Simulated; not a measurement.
# LiF: a trial structure relaxed, part 2 of 2

The task: take a trial cell of LiF to zero force and stress.

DFT PBE, scalar-relativistic, plane waves, PAW. The steps go on from the part before.

### Step 4. Final relaxation

The end of the coarse run is made exact in the group found at a tolerance of 0.06 Å and reduced to its primitive cell.

Contents of input.yaml:

```yaml
crystal:
  lattice:
    - [-2.968374844, 2.968374844, 3.8887867731]
    - [2.968374844, -2.968374844, 3.8887867731]
    - [2.968374844, 2.968374844, -3.8887867731]
  atoms:
    - { symbol: Li, position: [0.1734088693, 0.4456943734, 0.0] }
    - { symbol: Li, position: [0.5543056266, 0.5543056266, 0.727714496] }
    - { symbol: Li, position: [0.0, 0.0, 0.0] }
    - { symbol: Li, position: [0.8265911307, 0.8265911307, 0.272285504] }
    - { symbol: Li, position: [0.4456943734, 0.1734088693, 0.0] }
    - { symbol: F, position: [0.3316073744, 0.3316073744, 0.3022131258] }
    - { symbol: F, position: [0.9706057514, 0.6683926256, 0.0] }
    - { symbol: F, position: [0.6683926256, 0.9706057514, 0.0] }
    - { symbol: F, position: [0.0293942486, 0.0293942486, 0.6977868742] }
    - { symbol: F, position: [0.5, 0.5, 0.0] }
basis:
  ecutwfc: 420
kpoints:
  mp_grid: { grid: [6, 6, 6] }
hamiltonian:
  xc: pbe
scf:
  occupations: { method: gaussian, width: 0.02 }
output:
  forces: true
  stress: true
  eigenvalues: true
  write_density: true
  write_potential: true
  elf: true
  volumetric_format: npy
relax:
  adjacent_minimum: "off"
  f_tol: 0.01
  max_steps: 80
  cell: { stress_tol: 0.05 }
```

On the command line:

```bash
$ dft run input.yaml --threads 1 --pin off --max-ram 2560MiB --backend cpu --events-out ev --progress --plain --runs-dir out
```

Output:

```text
Warning: RAYON_NUM_THREADS=1 ignored (pool sized by the plan → 1); use --threads N
Engine: dft, aarch64-unknown-linux-gnu
Pseudopotentials: kind: paw
Pseudopotential: Li, paw, valence charge 3, recommended cutoff 420 eV (normal), Li.paw
Pseudopotential: F, paw, valence charge 7, recommended cutoff 420 eV (normal), F.paw
Functional definition: PBE
  parameter kappa = 0.804
  parameter beta = 0.06672455060314922
  exchange = pbe_x(kappa = kappa, mu = beta*pi^2/3)
  correlation = pbe_c(beta = beta)
Crystal: 10 atoms, lattice volume = 137.060 Å³
Basis set: ecut = 420 eV, 2657 PW (Γ), exchange–correlation on 80×80×80 points (8 copies of the dense FFT grid, shifted against one another)
Bands: 35, of which v1, the nominal top of the filled ones, is band 25 counted from 1 (24 counted from 0)
Symmetry: 8 space group operations
Space group: I-42m (ITA 121), of the structure as read, at distance tolerance 5.2e-5 Å
k-points: 30 of 216 (time reversal used)
Non-local potential: Li, projectors of the file, l = 0: 3, l = 1: 2, l = 2: 1
Non-local potential: F, projectors of the file, l = 0: 2, l = 1: 2, l = 2: 1
PAW form: soft (Blöchl's): semilocal exchange-correlation on the pseudo side does not see the compensation charge
PAW one-centre angular grid: Li, 110 points (default); XC on 64 Gauss nodes
PAW one-centre angular grid: F, 110 points (default); XC on 64 Gauss nodes
Initial density: superposition of atomic densities (neutral atoms: chi_scale 0, normalization atom), corrected by the library's trained network
Initial wavefunctions: pseudopotential atomic-orbital guess
Functional: x = pbe(κ = 0.804, μ = 0.2195149727645171), c = pbe(β = 0.06672455060314922)
SCF iter   1: F=—  HF=-5079.996318 eV  |F-HF|=—  |Δ(HF+E_count)|=         —  Δρ=7.49e-4  dr2=5.58e-4  ethr=1.77e-3  ⟨swp⟩=6.8  Hψ=4941  notcnv=0  defer=5
preconditioner: auto → Resta (q_TF=auto, 2.306 Å⁻¹)  ε∞=2.3  [insulator: Δε(μ)=6.698 eV  Ē_g=17.266 eV  σ=0.020 eV  W_gap=1.00  n_scr=26 (ndim 8)  ℏωp=20.1 eV  f_vac=0.322  D(μ)=0.00/eV (n_scr^D=0)  ε∞_Penn≈2.3]
SCF iter   2: F=—  HF=-5079.996651 eV  |F-HF|=—  |Δ(HF+E_count)|=   3.33e-4  Δρ=4.14e-4  dr2=1.31e-4  ethr=1.12e-6  ⟨swp⟩=2.0  Hψ=1903  notcnv=0  defer=138
SCF iter   3: F=—  HF=-5079.997161 eV  |F-HF|=—  |Δ(HF+E_count)|=   5.09e-4  Δρ=1.66e-4  dr2=3.69e-5  ethr=2.62e-7  ⟨swp⟩=2.0  Hψ=1524  notcnv=0  defer=138
SCF iter   4: F=—  HF=-5079.997315 eV  |F-HF|=—  |Δ(HF+E_count)|=   1.54e-4  Δρ=3.04e-5  dr2=9.67e-7  ethr=7.38e-8  ⟨swp⟩=2.0  Hψ=1523  notcnv=0  defer=138
SCF iter   5: F=—  HF=-5079.997317 eV  |F-HF|=—  |Δ(HF+E_count)|=   2.21e-6  Δρ=2.04e-5  dr2=3.16e-7  ethr=1.93e-9  ⟨swp⟩=2.0  Hψ=1512  notcnv=0  defer=138
SCF iter   6: F=-5079.997317 eV  HF=-5079.997317 eV  |F-HF|=8.35e-9  |Δ(HF+E_count)|=   2.50e-8  Δρ=5.57e-6  dr2=2.45e-8  ethr=2.00e-10  ⟨swp⟩=11.0  Hψ=6858  notcnv=0
SCF 1 converged in 6 iterations: F = -5079.997317 eV  dr2 = 2.45e-8
relax step   1: F+E_penalty+E_count = -5079.99731709 eV  Δ(F+E_penalty+E_count) = +0.000e0 eV  max|allowed force component| = 1.939e-2 eV/Å  Δτ_max = 0.0000 Å  P = +0.165 GPa  Ω = 137.060 Å³  (6 SCF iters, dr2 threshold 1.00e-7 eV, accepted)
Crystal: 10 atoms, lattice volume = 137.255 Å³
Initial density: handed on by an earlier stage of this run
Initial wavefunctions: those handed on with the density
iter 1 solved again at ethr=9.35e-8 eV; its pass at ethr=3.10e-3 eV (dr2=4.67e-5 eV) is discarded
SCF iter   1: F=—  HF=-5079.997069 eV  |F-HF|=—  |Δ(HF+E_count)|=         —  Δρ=2.71e-4  dr2=4.30e-5  ethr=9.35e-8  ⟨swp⟩=2.2  Hψ=4336  notcnv=0
preconditioner: auto → Resta (q_TF=auto, 2.306 Å⁻¹)  ε∞=2.3  [insulator: Δε(μ)=6.707 eV  Ē_g=17.261 eV  σ=0.020 eV  W_gap=1.00  n_scr=26 (ndim 8)  ℏωp=20.0 eV  f_vac=0.318  D(μ)=0.00/eV (n_scr^D=0)  ε∞_Penn≈2.3]
SCF iter   2: F=—  HF=-5079.997125 eV  |F-HF|=—  |Δ(HF+E_count)|=   5.57e-5  Δρ=1.36e-4  dr2=1.26e-5  ethr=8.61e-8  ⟨swp⟩=2.0  Hψ=1800  notcnv=0
SCF iter   3: F=—  HF=-5079.997128 eV  |F-HF|=—  |Δ(HF+E_count)|=   3.03e-6  Δρ=6.16e-5  dr2=3.23e-6  ethr=2.51e-8  ⟨swp⟩=2.0  Hψ=1454  notcnv=0
SCF iter   4: F=—  HF=-5079.997127 eV  |F-HF|=—  |Δ(HF+E_count)|=   8.36e-7  Δρ=8.50e-6  dr2=8.13e-8  ethr=6.45e-9  ⟨swp⟩=2.0  Hψ=1500  notcnv=0
SCF iter   5: F=-5079.997127 eV  HF=-5079.997127 eV  |F-HF|=1.17e-9  |Δ(HF+E_count)|=   4.46e-8  Δρ=2.22e-6  dr2=4.74e-9  ethr=1.62e-10  ⟨swp⟩=7.8  Hψ=5919  notcnv=0
SCF 2 converged in 5 iterations: F = -5079.997127 eV  dr2 = 4.74e-9
relax step   2: F+E_penalty+E_count = -5079.99712674 eV  Δ(F+E_penalty+E_count) = +1.904e-4 eV  max|allowed force component| = 1.121e-2 eV/Å  Δτ_max = 0.0018 Å  P = +0.112 GPa  Ω = 137.255 Å³  energy of the carried Pulay correction = -5.316e-4 eV  (5 SCF iters, dr2 threshold 8.12e-8 eV, accepted)
Crystal: 10 atoms, lattice volume = 137.610 Å³
iter 1 solved again at ethr=2.12e-7 eV; its pass at ethr=3.10e-3 eV (dr2=1.06e-4 eV) is discarded
SCF iter   1: F=—  HF=-5079.996343 eV  |F-HF|=—  |Δ(HF+E_count)|=         —  Δρ=3.05e-4  dr2=9.25e-5  ethr=2.12e-7  ⟨swp⟩=2.0  Hψ=4030  notcnv=0
preconditioner: auto → Resta (q_TF=auto, 2.305 Å⁻¹)  ε∞=2.3  [insulator: Δε(μ)=6.703 eV  Ē_g=17.243 eV  σ=0.020 eV  W_gap=1.00  n_scr=26 (ndim 8)  ℏωp=20.0 eV  f_vac=0.319  D(μ)=0.00/eV (n_scr^D=0)  ε∞_Penn≈2.3]
SCF iter   2: F=—  HF=-5079.996376 eV  |F-HF|=—  |Δ(HF+E_count)|=   3.37e-5  Δρ=1.43e-4  dr2=2.54e-5  ethr=1.85e-7  ⟨swp⟩=2.8  Hψ=1667  notcnv=0
SCF iter   3: F=—  HF=-5079.996374 eV  |F-HF|=—  |Δ(HF+E_count)|=   2.06e-6  Δρ=7.91e-5  dr2=7.15e-6  ethr=5.07e-8  ⟨swp⟩=2.0  Hψ=1452  notcnv=0
SCF iter   4: F=—  HF=-5079.996373 eV  |F-HF|=—  |Δ(HF+E_count)|=   1.41e-6  Δρ=1.22e-5  dr2=2.15e-7  ethr=1.43e-8  ⟨swp⟩=2.0  Hψ=1486  notcnv=0
SCF iter   5: F=-5079.996373 eV  HF=-5079.996373 eV  |F-HF|=4.37e-9  |Δ(HF+E_count)|=   1.36e-7  Δρ=5.14e-6  dr2=2.25e-8  ethr=8.15e-11  ⟨swp⟩=9.1  Hψ=6221  notcnv=0
SCF 3 converged in 5 iterations: F = -5079.996373 eV  dr2 = 2.25e-8
relax step   3: F+E_penalty+E_count = -5079.99637315 eV  Δ(F+E_penalty+E_count) = +7.536e-4 eV  max|allowed force component| = 4.603e-3 eV/Å  Δτ_max = 0.0019 Å  P = -0.002 GPa  Ω = 137.610 Å³  energy of the carried Pulay correction = -1.499e-3 eV  (5 SCF iters, dr2 threshold 4.08e-8 eV, accepted)
Initial wavefunctions: pseudopotential atomic-orbital guess (no wavefunctions were taken with the density)
iter 1 solved again at ethr=1.91e-7 eV; its pass at ethr=3.10e-3 eV (dr2=9.54e-5 eV) is discarded
SCF iter   1: F=—  HF=-5079.998020 eV  |F-HF|=—  |Δ(HF+E_count)|=         —  Δρ=4.83e-5  dr2=4.23e-7  ethr=1.91e-7  ⟨swp⟩=3.1  Hψ=7297  notcnv=0
preconditioner: auto → Resta (q_TF=auto, 2.305 Å⁻¹)  ε∞=2.3  [insulator: Δε(μ)=6.705 eV  Ē_g=17.245 eV  σ=0.020 eV  W_gap=1.00  n_scr=26 (ndim 8)  ℏωp=20.0 eV  f_vac=0.319  D(μ)=0.00/eV (n_scr^D=0)  ε∞_Penn≈2.3]
SCF iter   2: F=—  HF=-5079.998118 eV  |F-HF|=—  |Δ(HF+E_count)|=   9.77e-5  Δρ=2.11e-5  dr2=8.53e-8  ethr=8.46e-10  ⟨swp⟩=2.0  Hψ=1800  notcnv=0
SCF iter   3: F=—  HF=-5079.998133 eV  |F-HF|=—  |Δ(HF+E_count)|=   1.53e-5  Δρ=7.82e-6  dr2=1.24e-8  ethr=1.71e-10  ⟨swp⟩=2.0  Hψ=1492  notcnv=0
SCF iter   4: F=—  HF=-5079.998135 eV  |F-HF|=—  |Δ(HF+E_count)|=   2.00e-6  Δρ=1.42e-6  dr2=1.47e-9  ethr=2.48e-11  ⟨swp⟩=2.0  Hψ=1646  notcnv=0
SCF iter   5: F=-5079.998135 eV  HF=-5079.998135 eV  |F-HF|=2.68e-10  |Δ(HF+E_count)|=   5.27e-9  Δρ=2.84e-7  dr2=9.50e-11  ethr=1.00e-12  ⟨swp⟩=4.1  Hψ=4735  notcnv=0
SCF 4 converged in 5 iterations: F = -5079.998135 eV  dr2 = 9.50e-11
relax step   4: F+E_penalty+E_count = -5079.99813505 eV  Δ(F+E_penalty+E_count) = -1.762e-3 eV  max|allowed force component| = 4.589e-3 eV/Å  Δτ_max = 0.0000 Å  P = +0.023 GPa  Ω = 137.610 Å³  stress off target by 3.47e-2 GPa  SCF on the basis re-selected at this cell (its energy is not comparable with the rows above)  (5 SCF iters)
basis re-selected at this cell: Δ(F+E_penalty+E_count) = -1.762e-3 eV, ΔP = +0.025 GPa vs the last step (what re-selecting the basis moved, of the pressure what is left beyond the Pulay correction that the steps carried, after the strain that the cell walked since its last selection, with what the two solves' SCF thresholds leave and, on support functions, any second-order correction that the steps lacked; it is no measure of the basis error at this ecutwfc). This SCF's stress stands 3.47e-2 GPa from its target on what of the cell is left free (relax.cell.stress_tol is 5.00e-2 GPa) and its largest allowed force component is 4.59e-3 eV/Å (relax.f_tol is 1.00e-2 eV/Å): within both
SCF converged after 5 iterations
Free energy (F): -5079.998135 eV
Harris-Foulkes:  -5079.998135 eV  (|F-HF|=2.68e-10)
Internal energy: -5079.998135 eV  (E = F + TS)
E sigma→0 (E₀):  -5079.998135 eV
Fermi energy:    0.547159 eV
--- Per-component energies (eV) ---
  E_band       = -759.249185
  E_kinetic    = 1149.869730
  E_local      = -4695.972508  (includes V_loc(G=0)·N_el)
  E_nonlocal   = 201.979788
  E_hartree    = 1783.144809
  E_xc         = -457.467314
  E_vxc        = -586.488022  (∫ρ·V_xc dr)
  E_paw        = -1108.786009  (= ΣΔE_a)
  E_vpaw       = -394.938567  (= ΣTr[D̂ρ^β])
  E_aug_tail   = 0.010379  (compensation charges beyond the density's cutoff)
  E_ewald      = -1952.777010
  E_smearing   = -0.000000  (= −TS)
  E_closure    = 0.000000  (closes the sum)
  Σ components = -5079.998135   (vs F -5079.998135, Δ=0.00e0)
--- Forces (eV/Å), atoms counted from 1 ---
  atom   1  Li     0.00458935    -0.00458935     0.00192111
  atom   2  Li    -0.00458935    -0.00458935    -0.00192111
  atom   3  Li     0.00000000     0.00000000    -0.00000000
  atom   4  Li     0.00458935     0.00458935    -0.00192111
  atom   5  Li    -0.00458935     0.00458935     0.00192111
  atom   6  F      0.00025126     0.00025126    -0.00198162
  atom   7  F     -0.00025126     0.00025126     0.00198162
  atom   8  F      0.00025126    -0.00025126     0.00198162
  atom   9  F     -0.00025126    -0.00025126    -0.00198162
  atom  10  F     -0.00000000     0.00000000     0.00000000
  max |Σ_I F_I| component: 4.34e-19 eV/Å
--- Stress (GPa, compression-positive) ---
        0.034651      -0.000000      -0.000000
       -0.000000       0.034651       0.000000
        0.000000       0.000000      -0.000267
  P = ⅓ Tr σ = 0.0230 GPa (0.230 kbar)
--- Band table (eV; the first three rows and the last of 30) ---
  k-point 0: bands = ["-43.5264", "-43.5059", "-43.4514", "-43.4514", "-43.4360", "-22.0211", "-21.9870", "-21.8541", "-21.7288", "-21.7288", "-4.5176", "-4.5149", "-4.2808", "-3.9657", "-3.9657", "-3.5687", "-3.5687", "-3.5344", "-3.4967", "-2.9897", "-2.9897", "-2.9868", "-2.8251", "-2.8180", "-2.8180", "3.8997", "8.1238", "8.6640", "8.6640", "8.8169", "10.1726", "10.4155", "10.4155", "10.5173", "11.4986"]
  k-point 1: bands = ["-43.5249", "-43.5072", "-43.4515", "-43.4514", "-43.4361", "-22.0247", "-21.9826", "-21.8533", "-21.7304", "-21.7292", "-4.5695", "-4.4880", "-4.2570", "-4.0117", "-3.8968", "-3.5977", "-3.5717", "-3.4859", "-3.3683", "-3.0498", "-3.0484", "-2.9743", "-2.9205", "-2.8212", "-2.8131", "4.1814", "7.7481", "8.4207", "8.4436", "9.1103", "9.3814", "10.6364", "10.8302", "10.8562", "11.3977"]
  k-point 2: bands = ["-43.5219", "-43.5098", "-43.4515", "-43.4514", "-43.4366", "-22.0319", "-21.9737", "-21.8514", "-21.7336", "-21.7301", "-4.6523", "-4.4271", "-4.1929", "-4.0907", "-3.7535", "-3.6148", "-3.5523", "-3.4498", "-3.2008", "-3.1532", "-3.1119", "-3.0606", "-2.9832", "-2.8734", "-2.8070", "4.9150", "7.4075", "7.7881", "7.9942", "8.1603", "10.3238", "10.3596", "10.5787", "11.3795", "12.1884"]
  k-point 29: bands = ["-43.5160", "-43.5143", "-43.4515", "-43.4515", "-43.4381", "-22.0519", "-21.9537", "-21.8495", "-21.7332", "-21.7332", "-4.8339", "-4.2911", "-4.0340", "-3.7397", "-3.6751", "-3.5872", "-3.5872", "-3.4854", "-3.4854", "-3.1632", "-3.1632", "-3.0187", "-3.0187", "-3.0185", "-2.8622", "5.9097", "6.5823", "6.8248", "7.4517", "7.4517", "10.7011", "11.7940", "11.7940", "11.8222", "12.7047"]
--- Relaxed structure (3 steps of the walk, 3 accepted, 1 SCFs on fresh bases) ---
  F+E_penalty+E_count = -5079.99813505 eV   max|allowed force component| = 4.589e-3 eV/Å   (the final SCF, on the basis selected at the relaxed cell)
  cell:  # Å, volume = 137.6104 Å³
    - [-2.971242409058117, 2.971242409058117, 3.8968636378298567]
    - [2.971242409058117, -2.971242409058117, 3.8968636378298567]
    - [2.971242409058117, 2.971242409058117, -3.8968636378298567]
  atoms:
    - { symbol: Li, position: [0.17383201952473146, 0.44621896155564866, 0.0] }
    - { symbol: Li, position: [0.5537810384443513, 0.5537810384443513, 0.7276130579690827] }
    - { symbol: Li, position: [-1.9403964607002454e-21, 1.826255492423718e-21, -1.1414096827652727e-22] }
    - { symbol: Li, position: [0.8261679804752687, 0.8261679804752687, 0.2723869420309173] }
    - { symbol: Li, position: [0.44621896155564866, 0.17383201952473146, 0.0] }
    - { symbol: F, position: [0.33117713130423176, 0.33117713130423176, 0.30196211933886224] }
    - { symbol: F, position: [0.9707849880346305, 0.6688228686957683, 0.0] }
    - { symbol: F, position: [0.6688228686957683, 0.9707849880346305, 0.0] }
    - { symbol: F, position: [0.02921501196536941, 0.02921501196536941, 0.6980378806611376] }
    - { symbol: F, position: [0.5, 0.5, -1.1414096827646445e-22] }
```

It took 59 s on 1 thread of Arm Neoverse V1, shared host; peak memory 0.4 GiB.

The steps of the relaxation:

| step | E - E(step 1) (eV/cell) | largest force component (eV/Å) | pressure (GPa) | volume (Å³) |
| --- | --- | --- | --- | --- |
| 1 | 0.0000 | 0.0194 | 0.17 | 137.06 |
| 2 | 0.0002 | 0.0112 | 0.11 | 137.26 |
| 3 | 0.0009 | 0.0046 | 0.00 | 137.61 |
| 4 | -0.0008 | 0.0046 | 0.02 | 137.61 |

Step 1 is the start. Step 4 repeats the geometry before it on a plane-wave basis chosen anew for that cell, so its energy need not be comparable with the rows above.

Lengths and angles in the start's conventional setting:

|  | before | after | change |
| --- | --- | --- | --- |
| a (Å) | 5.937 | 5.942 | +0.1 % |
| b (Å) | 5.937 | 5.942 | +0.1 % |
| c (Å) | 7.778 | 7.794 | +0.2 % |
| volume (Å³/atom) | 13.71 | 13.76 | +0.4 % |
| shortest distance (Å) | 1.788 | 1.790 | +0.1 % |
| space group (0.01 Å) | I-42m | I-42m | same |

Forces and stress were held to the start's 8 operations: a distortion of lower symmetry was not tested.

The maps below are laid out on this run's own conventional cell (a, b, c = 5.942, 5.942, 7.794 Å).

Density in a lattice plane of the grid's cell (edges 5.94 and 7.79 Å, at 0.136 of the third edge), which holds Li and F.

Values in e/Å³, 12 rows by 10 columns:
```
0.13 0.02 0.01 0.01 0.00 0.00 0.01 0.11 0.69 0.71
0.40 0.04 0.02 0.02 0.01 0.01 0.03 0.40 7.72 7.45
0.23 0.88 0.31 0.05 0.04 0.02 0.02 0.20 1.75 1.73
0.08 4.74 2.00 0.08 0.06 0.02 0.01 0.03 0.09 0.11
0.23 0.14 0.05 0.03 0.03 0.01 0.00 0.01 0.02 0.10
0.67 0.25 0.04 0.01 0.01 0.00 0.01 0.01 0.04 0.24
0.23 0.10 0.02 0.01 0.00 0.01 0.03 0.03 0.05 0.14
0.08 0.11 0.09 0.03 0.01 0.02 0.06 0.08 1.99 4.75
0.23 1.72 1.75 0.20 0.02 0.02 0.04 0.05 0.31 0.86
0.40 7.46 7.72 0.40 0.03 0.01 0.01 0.02 0.02 0.04
0.13 0.71 0.69 0.11 0.01 0.00 0.00 0.01 0.01 0.03
0.06 0.05 0.04 0.01 0.00 0.00 0.00 0.01 0.04 0.05
```
Columns run along the first of these edges and rows up along the second, over one cell in 10 and 12 even steps from the bottom left corner. Atoms in the plane (fractional): Li at (0.14, 0.69), Li at (0.86, 0.31), F at (0.15, 0.18), F at (0.85, 0.82).

ELF in the same plane.

Ten even steps from '0' (0.00) to '9' (1.00):
```
000000000000134541
300000000001367887
620000000001477677
610000000001577568
205500111000367887
059940222000135652
028920222000000000
200000111000000002
663000000000000146
765200000000000256
664100000000000036
220000000011100000
000000000022202982
025653100022204995
278876300011100650
686577510000000001
687677410000000001
378876310000000000
014543100000000000
000110000000001100
```
Columns run along the first of these edges and rows up along the second, over one cell in 18 and 20 even steps from the bottom left corner. Atoms in the plane (fractional): Li at (0.14, 0.69), Li at (0.86, 0.31), F at (0.15, 0.18), F at (0.85, 0.82).

Both are smooth fields of the valence electrons: close to the nuclei they are not physical.

Maxima of ELF outside the ion cores: 0.83 in the shell around F, 0.6 Å from F.

### Step 5. Variant: ecutrho_ratio 12

Contents of input.yaml:

```yaml
crystal:
  lattice:
    - [-2.9712424091, 2.9712424091, 3.8968636378]
    - [2.9712424091, -2.9712424091, 3.8968636378]
    - [2.9712424091, 2.9712424091, -3.8968636378]
  atoms:
    - { symbol: Li, position: [0.1738320195, 0.4462189616, 0.0] }
    - { symbol: Li, position: [0.5537810384, 0.5537810384, 0.727613058] }
    - { symbol: Li, position: [0.0, 0.0, 0.0] }
    - { symbol: Li, position: [0.8261679805, 0.8261679805, 0.272386942] }
    - { symbol: Li, position: [0.4462189616, 0.1738320195, 0.0] }
    - { symbol: F, position: [0.3311771313, 0.3311771313, 0.3019621193] }
    - { symbol: F, position: [0.970784988, 0.6688228687, 0.0] }
    - { symbol: F, position: [0.6688228687, 0.970784988, 0.0] }
    - { symbol: F, position: [0.029215012, 0.029215012, 0.6980378807] }
    - { symbol: F, position: [0.5, 0.5, 0.0] }
basis:
  ecutwfc: 420
  ecutrho_ratio: 12
kpoints:
  mp_grid: { grid: [6, 6, 6] }
hamiltonian:
  xc: pbe
scf:
  occupations: { method: gaussian, width: 0.02 }
output:
  forces: true
  eigenvalues: true
  stress: true
```

On the command line:

```bash
$ dft run input.yaml --threads 1 --pin off --max-ram 2560MiB --backend cpu --events-out ev --progress --plain --runs-dir out
```

Output, shortened:

```text
Warning: RAYON_NUM_THREADS=1 ignored (pool sized by the plan → 1); use --threads N
[...]
[... 4 set-up lines as earlier in the session ...]
[...]
Crystal: 10 atoms, lattice volume = 137.610 Å³
Basis set: ecut = 420 eV, 2657 PW (Γ), exchange–correlation on 144×144×144 points (8 copies of the dense FFT grid, shifted against one another)
Bands: 35, of which v1, the nominal top of the filled ones, is band 25 counted from 1 (24 counted from 0)
[... 2 set-up lines as earlier in the session ...]
k-points: 30 of 216 (time reversal used)
[...]
SCF iter   6: F=-5079.998186 eV  HF=-5079.998186 eV  |F-HF|=3.76e-10  |Δ(HF+E_count)|=   3.44e-8  Δρ=4.32e-6  dr2=1.49e-8  ethr=2.00e-10  ⟨swp⟩=9.1  Hψ=4589  notcnv=0
[...]
SCF converged after 6 iterations
Free energy (F): -5079.998186 eV
[...]
E sigma→0 (E₀):  -5079.998186 eV
Fermi energy:    0.547197 eV
[...]
--- Forces (eV/Å), atoms counted from 1 ---
  atom   1  Li     0.00460315    -0.00460315     0.00191121
  atom   2  Li    -0.00460315    -0.00460315    -0.00191121
  atom   3  Li    -0.00000000     0.00000000    -0.00000000
  atom   4  Li     0.00460315     0.00460315    -0.00191121
  atom   5  Li    -0.00460315     0.00460315     0.00191121
  atom   6  F      0.00025588     0.00025588    -0.00200193
  atom   7  F     -0.00025588     0.00025588     0.00200193
  atom   8  F      0.00025588    -0.00025588     0.00200193
[...]
--- Stress (GPa, compression-positive) ---
        0.034657       0.000000       0.000000
        0.000000       0.034657      -0.000000
        0.000000      -0.000000      -0.000156
  P = ⅓ Tr σ = 0.0231 GPa (0.231 kbar)
--- Band table (eV; the first three rows and the last of 30) ---
[...]
```

Run time: 12 s. Hardware: 1 thread of Arm Neoverse V1, shared host; peak memory 0.62 GiB.

```csv
run,ending,energy change,pressure (GPa),gap (eV),force (eV/Å),cycles,time
step 4,converged,0,0.0,6.71,0.01,-,59 s
variant,converged,0.0 meV/atom,0.0,6.71,0.01,6,12 s
```

Changing the numerical grids hardly moves the energy: 0.0 meV/atom.

### Step 6. Outcome

The summary covers parts 1 to 2. Changes of volume or cell count from the first structure of part 1.

```
                                                              quantity                                                                      value
                                symmetry at the end (tolerance 0.02 Å)                                                space group I-42m (No. 121)
                                                     conventional cell  a = 5.942 Å, b = 5.942 Å, c = 7.794 Å, α = 90.00°, β = 90.00°, γ = 90.00°
                                                                volume                                                              13.76 Å³/atom
energy over the elements (uncorrected; H, N, O, F and Cl as molecules)                                                              -2.86 eV/atom
                                                       gap on the mesh                                                                    6.71 eV
```

What this shows: The space group I-42m (No. 121) is kept, and the volume per atom grows by 20.9 % from the first guess. A negative formation energy is needed for stability but isn't enough; other structures and compounds were not set against it here. No finished test with a distortion of lower symmetry is shown, so the end may be a saddle point.
